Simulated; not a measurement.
# Sn3Bi: a sublattice displacement scan and further scans, part 2 of 2

The task, for Sn3Bi: measure how stiffly every Bi atom is held and follow a trigonal deformation at fixed volume.

DFT PBEsol, scalar-relativistic, plane waves, PAW. Earlier steps stand in the parts before.

### 10 At ρ = 0.500

input.yaml reads:

```yaml
crystal:
  lattice:
    - [5.0341753398, -1.006835068, -1.006835068]
    - [-1.006835068, 5.0341753398, -1.006835068]
    - [-1.006835068, -1.006835068, 5.0341753398]
  atoms:
    - { symbol: Sn, position: [0.0, 0.5, 0.5] }
    - { symbol: Sn, position: [0.5, 0.0, 0.5] }
    - { symbol: Sn, position: [0.5, 0.5, 0.0] }
    - { symbol: Bi, position: [0.0, 0.0, 0.0] }
basis:
  ecutwfc: 420
kpoints:
  mp_grid: { grid: [12, 12, 12] }
hamiltonian:
  xc: pbesol
scf:
  occupations: { method: gaussian, width: 0.15 }
output:
  forces: true
  stress: true
  eigenvalues: true
  write_density: true
  write_potential: true
  elf: true
  volumetric_format: npy
```

The run is started by

```bash
> dft run input.yaml --threads 1 --pin off --max-ram 2560MiB --backend cpu --events-out ev --progress --plain --runs-dir out
```

Log (excerpt; [...] marks lines left out):

```text
Warning: RAYON_NUM_THREADS=1 ignored (pool sized by the plan → 1); use --threads N
[...]
Pseudopotentials: kind: paw
Pseudopotential: Sn, paw, valence charge 14, recommended cutoff 420 eV (normal), Sn.paw
Pseudopotential: Bi, paw, valence charge 15, recommended cutoff 420 eV (normal), Bi.paw
Functional definition: PBEsol
[...]
Crystal: 4 atoms, lattice volume = 110.230 Å³
Basis set: ecut = 420 eV, 2123 PW (Γ), exchange–correlation on 72×72×72 points (8 copies of the dense FFT grid, shifted against one another)
Bands: 35, of which v1, the nominal top of the filled ones, is band 29 counted from 1 (28 counted from 0)
Symmetry: 48 space group operations
Space group: Im-3m (ITA 229), of the structure as read, at distance tolerance 4.8e-5 Å
k-points: 72 of 1728
[...]
SCF iter   1: F=—  HF=-30091.090930 eV  |F-HF|=—  |Δ(HF+E_count)|=         —  Δρ=2.80e-3  dr2=5.89e-3  ethr=1.77e-3  ⟨swp⟩=6.7  Hψ=10693  notcnv=0  defer=3
[...]
SCF iter   6: F=-30091.088634 eV  HF=-30091.088634 eV  |F-HF|=1.03e-8  |Δ(HF+E_count)|=   2.01e-7  Δρ=5.14e-6  dr2=2.39e-8  ethr=1.75e-10  ⟨swp⟩=14.5  Hψ=21709  notcnv=0
[...]
SCF converged after 6 iterations
Free energy (F): -30091.088634 eV
[...]
E sigma→0 (E₀):  -30091.078985 eV
Entropy (-TS):   -0.019299 eV (-4.825 meV/atom)
Fermi energy:    11.071920 eV
[...]
--- Forces (eV/Å), atoms counted from 1 ---
  atom   1  Sn     0.00000000     0.00000000     0.00000000
  atom   2  Sn    -0.00000000    -0.00000000     0.00000000
  atom   3  Sn     0.00000000     0.00000000     0.00000000
  atom   4  Bi    -0.00000000     0.00000000    -0.00000000
[...]
--- Stress (GPa, compression-positive) ---
        3.826266       0.000000       0.000000
        0.000000       3.826266       0.000000
        0.000000       0.000000       3.826266
  P = ⅓ Tr σ = 3.8263 GPa (38.263 kbar)
--- Band table (eV; the first three rows and the last of 72) ---
[...]
```

Wall time 21 s (1 thread of Arm Neoverse V1, shared host); peak memory 0.48 GiB.

Axes a, b and c in the maps are those of this run's conventional cell (a, b, c = 6.041, 6.041, 6.041 Å).

Density in a lattice plane of the grid's cell (edges 6.04 and 6.04 Å, at 0.000 of the third edge), which holds Sn and Bi.

Ten even steps from ' ' (0.08 e/Å³) to '@' (15.59 e/Å³):
```
==--::              ::++**++::              ::--
::::..                ..::..                ..::
                                                
                                                
                                                
                                                
                                                
::..                  ..::..                  ..
**++::              ::++**++::              ::++
@@##--              --##@@##--              --##
**++::              ::++**++::              ::++
::..                  ..::..                  ..
                                                
                                                
                                                
                                                
                                                
::::..                ..::..                ..::
==--::              ::++**++::              ::--
++==--..            --##@@##--            ..--==
```
Columns run along the first of these edges and rows up along the second, over one cell in 24 and 20 even steps from the bottom left corner. Atoms in the plane (fractional): Sn at (0.00, 0.50), Sn at (0.50, 1.00), Sn at (0.50, 0.50), Bi at (0.00, 0.00).

ELF in the same plane.

Values, 12 rows by 12 columns:
```
0.19 0.36 0.42 0.41 0.34 0.24 0.08 0.24 0.34 0.41 0.42 0.36
0.44 0.42 0.37 0.24 0.34 0.35 0.35 0.35 0.34 0.24 0.37 0.42
0.46 0.41 0.24 0.13 0.27 0.47 0.52 0.47 0.27 0.13 0.24 0.41
0.33 0.34 0.34 0.27 0.36 0.36 0.35 0.36 0.36 0.27 0.34 0.34
0.08 0.24 0.35 0.47 0.36 0.24 0.08 0.24 0.36 0.47 0.35 0.24
0.00 0.08 0.35 0.52 0.35 0.08 0.00 0.08 0.35 0.52 0.35 0.08
0.08 0.24 0.35 0.47 0.36 0.24 0.08 0.24 0.36 0.47 0.35 0.24
0.33 0.34 0.34 0.27 0.36 0.36 0.35 0.36 0.36 0.27 0.34 0.34
0.46 0.41 0.24 0.13 0.27 0.47 0.52 0.47 0.27 0.13 0.24 0.41
0.44 0.42 0.37 0.24 0.34 0.35 0.35 0.35 0.34 0.24 0.37 0.42
0.19 0.36 0.42 0.41 0.34 0.24 0.08 0.24 0.34 0.41 0.42 0.36
0.46 0.19 0.44 0.46 0.33 0.08 0.00 0.08 0.33 0.46 0.44 0.19
```
Columns run along the first of these edges and rows up along the second, over one cell in 12 and 12 even steps from the bottom left corner. Atoms in the plane (fractional): Sn at (0.00, 0.50), Sn at (0.50, 1.00), Sn at (0.50, 0.50), Bi at (0.00, 0.00).

Both are smooth fields of the valence electrons: close to the nuclei they are not physical.

The highest ELF values outside the cores: 0.52 on the Sn–Sn line, 1.5 Å from Sn; 0.46 on the Sn–Bi line, 1.5 Å from Sn.

### 11 At ρ = 2.000

input.yaml reads:

```yaml
crystal:
  lattice:
    - [5.0741307836, 1.2685326959, 1.2685326959]
    - [1.2685326959, 5.0741307836, 1.2685326959]
    - [1.2685326959, 1.2685326959, 5.0741307836]
  atoms:
    - { symbol: Sn, position: [0.0, 0.5, 0.5] }
    - { symbol: Sn, position: [0.5, 0.0, 0.5] }
    - { symbol: Sn, position: [0.5, 0.5, 0.0] }
    - { symbol: Bi, position: [0.0, 0.0, 0.0] }
basis:
  ecutwfc: 420
kpoints:
  mp_grid: { grid: [12, 12, 12] }
hamiltonian:
  xc: pbesol
scf:
  occupations: { method: gaussian, width: 0.15 }
output:
  forces: true
  stress: true
  eigenvalues: true
```

The run is started by

```bash
> dft run input.yaml --threads 1 --pin off --max-ram 2560MiB --backend cpu --events-out ev --progress --plain --runs-dir out
```

Log (excerpt; [...] marks lines left out):

```text
Warning: RAYON_NUM_THREADS=1 ignored (pool sized by the plan → 1); use --threads N
[...]
[... 4 set-up lines as earlier in the session ...]
[...]
Crystal: 4 atoms, lattice volume = 110.230 Å³
Basis set: ecut = 420 eV, 2109 PW (Γ), exchange–correlation on 72×72×72 points (8 copies of the dense FFT grid, shifted against one another)
Bands: 35, of which v1, the nominal top of the filled ones, is band 29 counted from 1 (28 counted from 0)
Symmetry: 12 space group operations
Space group: R-3m (ITA 166), of the structure as read, at distance tolerance 4.8e-5 Å
k-points: 189 of 1728
[...]
SCF iter   1: F=—  HF=-30084.032139 eV  |F-HF|=—  |Δ(HF+E_count)|=         —  Δρ=6.52e-3  dr2=4.35e-2  ethr=1.77e-3  ⟨swp⟩=6.8  Hψ=28321  notcnv=0
[...]
SCF iter   7: F=-30084.024222 eV  HF=-30084.024222 eV  |F-HF|=1.62e-9  |Δ(HF+E_count)|=   3.44e-8  Δρ=1.23e-6  dr2=1.06e-9  ethr=1.75e-10  ⟨swp⟩=5.0  Hψ=25006  notcnv=0
[...]
SCF converged after 7 iterations
Free energy (F): -30084.024222 eV
[...]
E sigma→0 (E₀):  -30084.014448 eV
Entropy (-TS):   -0.019549 eV (-4.887 meV/atom)
Fermi energy:    11.310725 eV
[...]
--- Forces (eV/Å), atoms counted from 1 ---
  atom   1  Sn     0.00000000     0.00000000     0.00000000
  atom   2  Sn    -0.00000000    -0.00000000     0.00000000
  atom   3  Sn    -0.00000000     0.00000000     0.00000000
  atom   4  Bi     0.00000000     0.00000000     0.00000000
[...]
--- Stress (GPa, compression-positive) ---
       38.581969     -20.572665     -20.572665
      -20.572665      38.581969     -20.572665
      -20.572665     -20.572665      38.581969
  P = ⅓ Tr σ = 38.5820 GPa (385.820 kbar)
--- Band table (eV; the first three rows and the last of 189) ---
[...]
```

It took 48 s on 1 thread of Arm Neoverse V1, shared host; peak memory 0.72 GiB.

### 12 ρ = 0.710

input.yaml, as its differences from that of step 11:

```diff
@@ -2,5 +2,5 @@
   lattice:
-    - [5.0741307836, 1.2685326959, 1.2685326959]
-    - [1.2685326959, 5.0741307836, 1.2685326959]
-    - [1.2685326959, 1.2685326959, 5.0741307836]
+    - [4.8550626523, -0.5195454499, -0.5195454499]
+    - [-0.5195454499, 4.8550626523, -0.5195454499]
+    - [-0.5195454499, -0.5195454499, 4.8550626523]
   atoms:
```

The run is started by

```bash
> dft run input.yaml --threads 1 --pin off --max-ram 2560MiB --backend cpu --events-out ev --progress --plain --runs-dir out
```

Log (excerpt; [...] marks lines left out):

```text
Warning: RAYON_NUM_THREADS=1 ignored (pool sized by the plan → 1); use --threads N
[...]
[... 4 set-up lines as earlier in the session ...]
[...]
Crystal: 4 atoms, lattice volume = 110.230 Å³
Basis set: ecut = 420 eV, 2167 PW (Γ), exchange–correlation on 72×72×72 points (8 copies of the dense FFT grid, shifted against one another)
Bands: 35, of which v1, the nominal top of the filled ones, is band 29 counted from 1 (28 counted from 0)
[... 2 set-up lines as earlier in the session ...]
k-points: 189 of 1728
[...]
SCF iter   1: F=—  HF=-30090.825103 eV  |F-HF|=—  |Δ(HF+E_count)|=         —  Δρ=2.42e-3  dr2=4.70e-3  ethr=1.77e-3  ⟨swp⟩=6.8  Hψ=28721  notcnv=0
[...]
SCF iter   6: F=-30090.822565 eV  HF=-30090.822565 eV  |F-HF|=1.83e-9  |Δ(HF+E_count)|=   3.88e-8  Δρ=4.01e-6  dr2=1.58e-8  ethr=1.75e-10  ⟨swp⟩=9.5  Hψ=33623  notcnv=0
[...]
SCF converged after 6 iterations
Free energy (F): -30090.822565 eV
[...]
E sigma→0 (E₀):  -30090.809434 eV
Entropy (-TS):   -0.026261 eV (-6.565 meV/atom)
Fermi energy:    11.206820 eV
[...]
--- Forces (eV/Å), atoms counted from 1 ---
  atom   1  Sn     0.00000000    -0.00000000    -0.00000000
  atom   2  Sn     0.00000000     0.00000000     0.00000000
  atom   3  Sn    -0.00000000     0.00000000     0.00000000
  atom   4  Bi    -0.00000000     0.00000000    -0.00000000
[...]
--- Stress (GPa, compression-positive) ---
        2.565145      -0.111432      -0.111432
       -0.111432       2.565145      -0.111432
       -0.111432      -0.111432       2.565145
  P = ⅓ Tr σ = 2.5651 GPa (25.651 kbar)
--- Band table (eV; the first three rows and the last of 189) ---
[...]
```

It took 40 s on 1 thread of Arm Neoverse V1, shared host; peak memory 0.72 GiB.

### 13 The scan collected

All points in order; energies are free energies above the reference cell:

| ρ | ΔE (meV/atom) | pressure (GPa) | space group |
| --- | --- | --- | --- |
| 0.500 | 22.1 | 3.8 | Im-3m |
| 0.710 | 88.6 | 2.6 | R-3m |
| 1.000 | 0.0 | 0.2 | Pm-3m |
| 2.000 | 1788.2 | 38.6 | R-3m |

### 14 Summary of results

What follows sums up all 2 parts.

| quantity | value |
| --- | --- |
| force constant along x, from the points at -0.100, 0 and 0.150 Å (sublattice displacement scan) | 1.45 eV/Å² |
| highest point (trigonal deformation path) | 1788.2 meV/atom at ρ = 2.000 |

What this shows: Sublattice displacement scan: near the site the force constant is 1.45 eV/Å²; for the mass of Bi against a rigid frame that is a vibration of about 43 cm⁻¹. The step of 0.15 Å is wide, so anharmonic terms mix in. No sampled point lies below the undisturbed cell. Trigonal deformation path: no sampled point lies below the undisturbed cell. At ρ = 0.500 the cell takes another symmetry, Im-3m, 22.1 meV/atom from the start at this fixed volume. Spin-orbit coupling is left out for Bi.
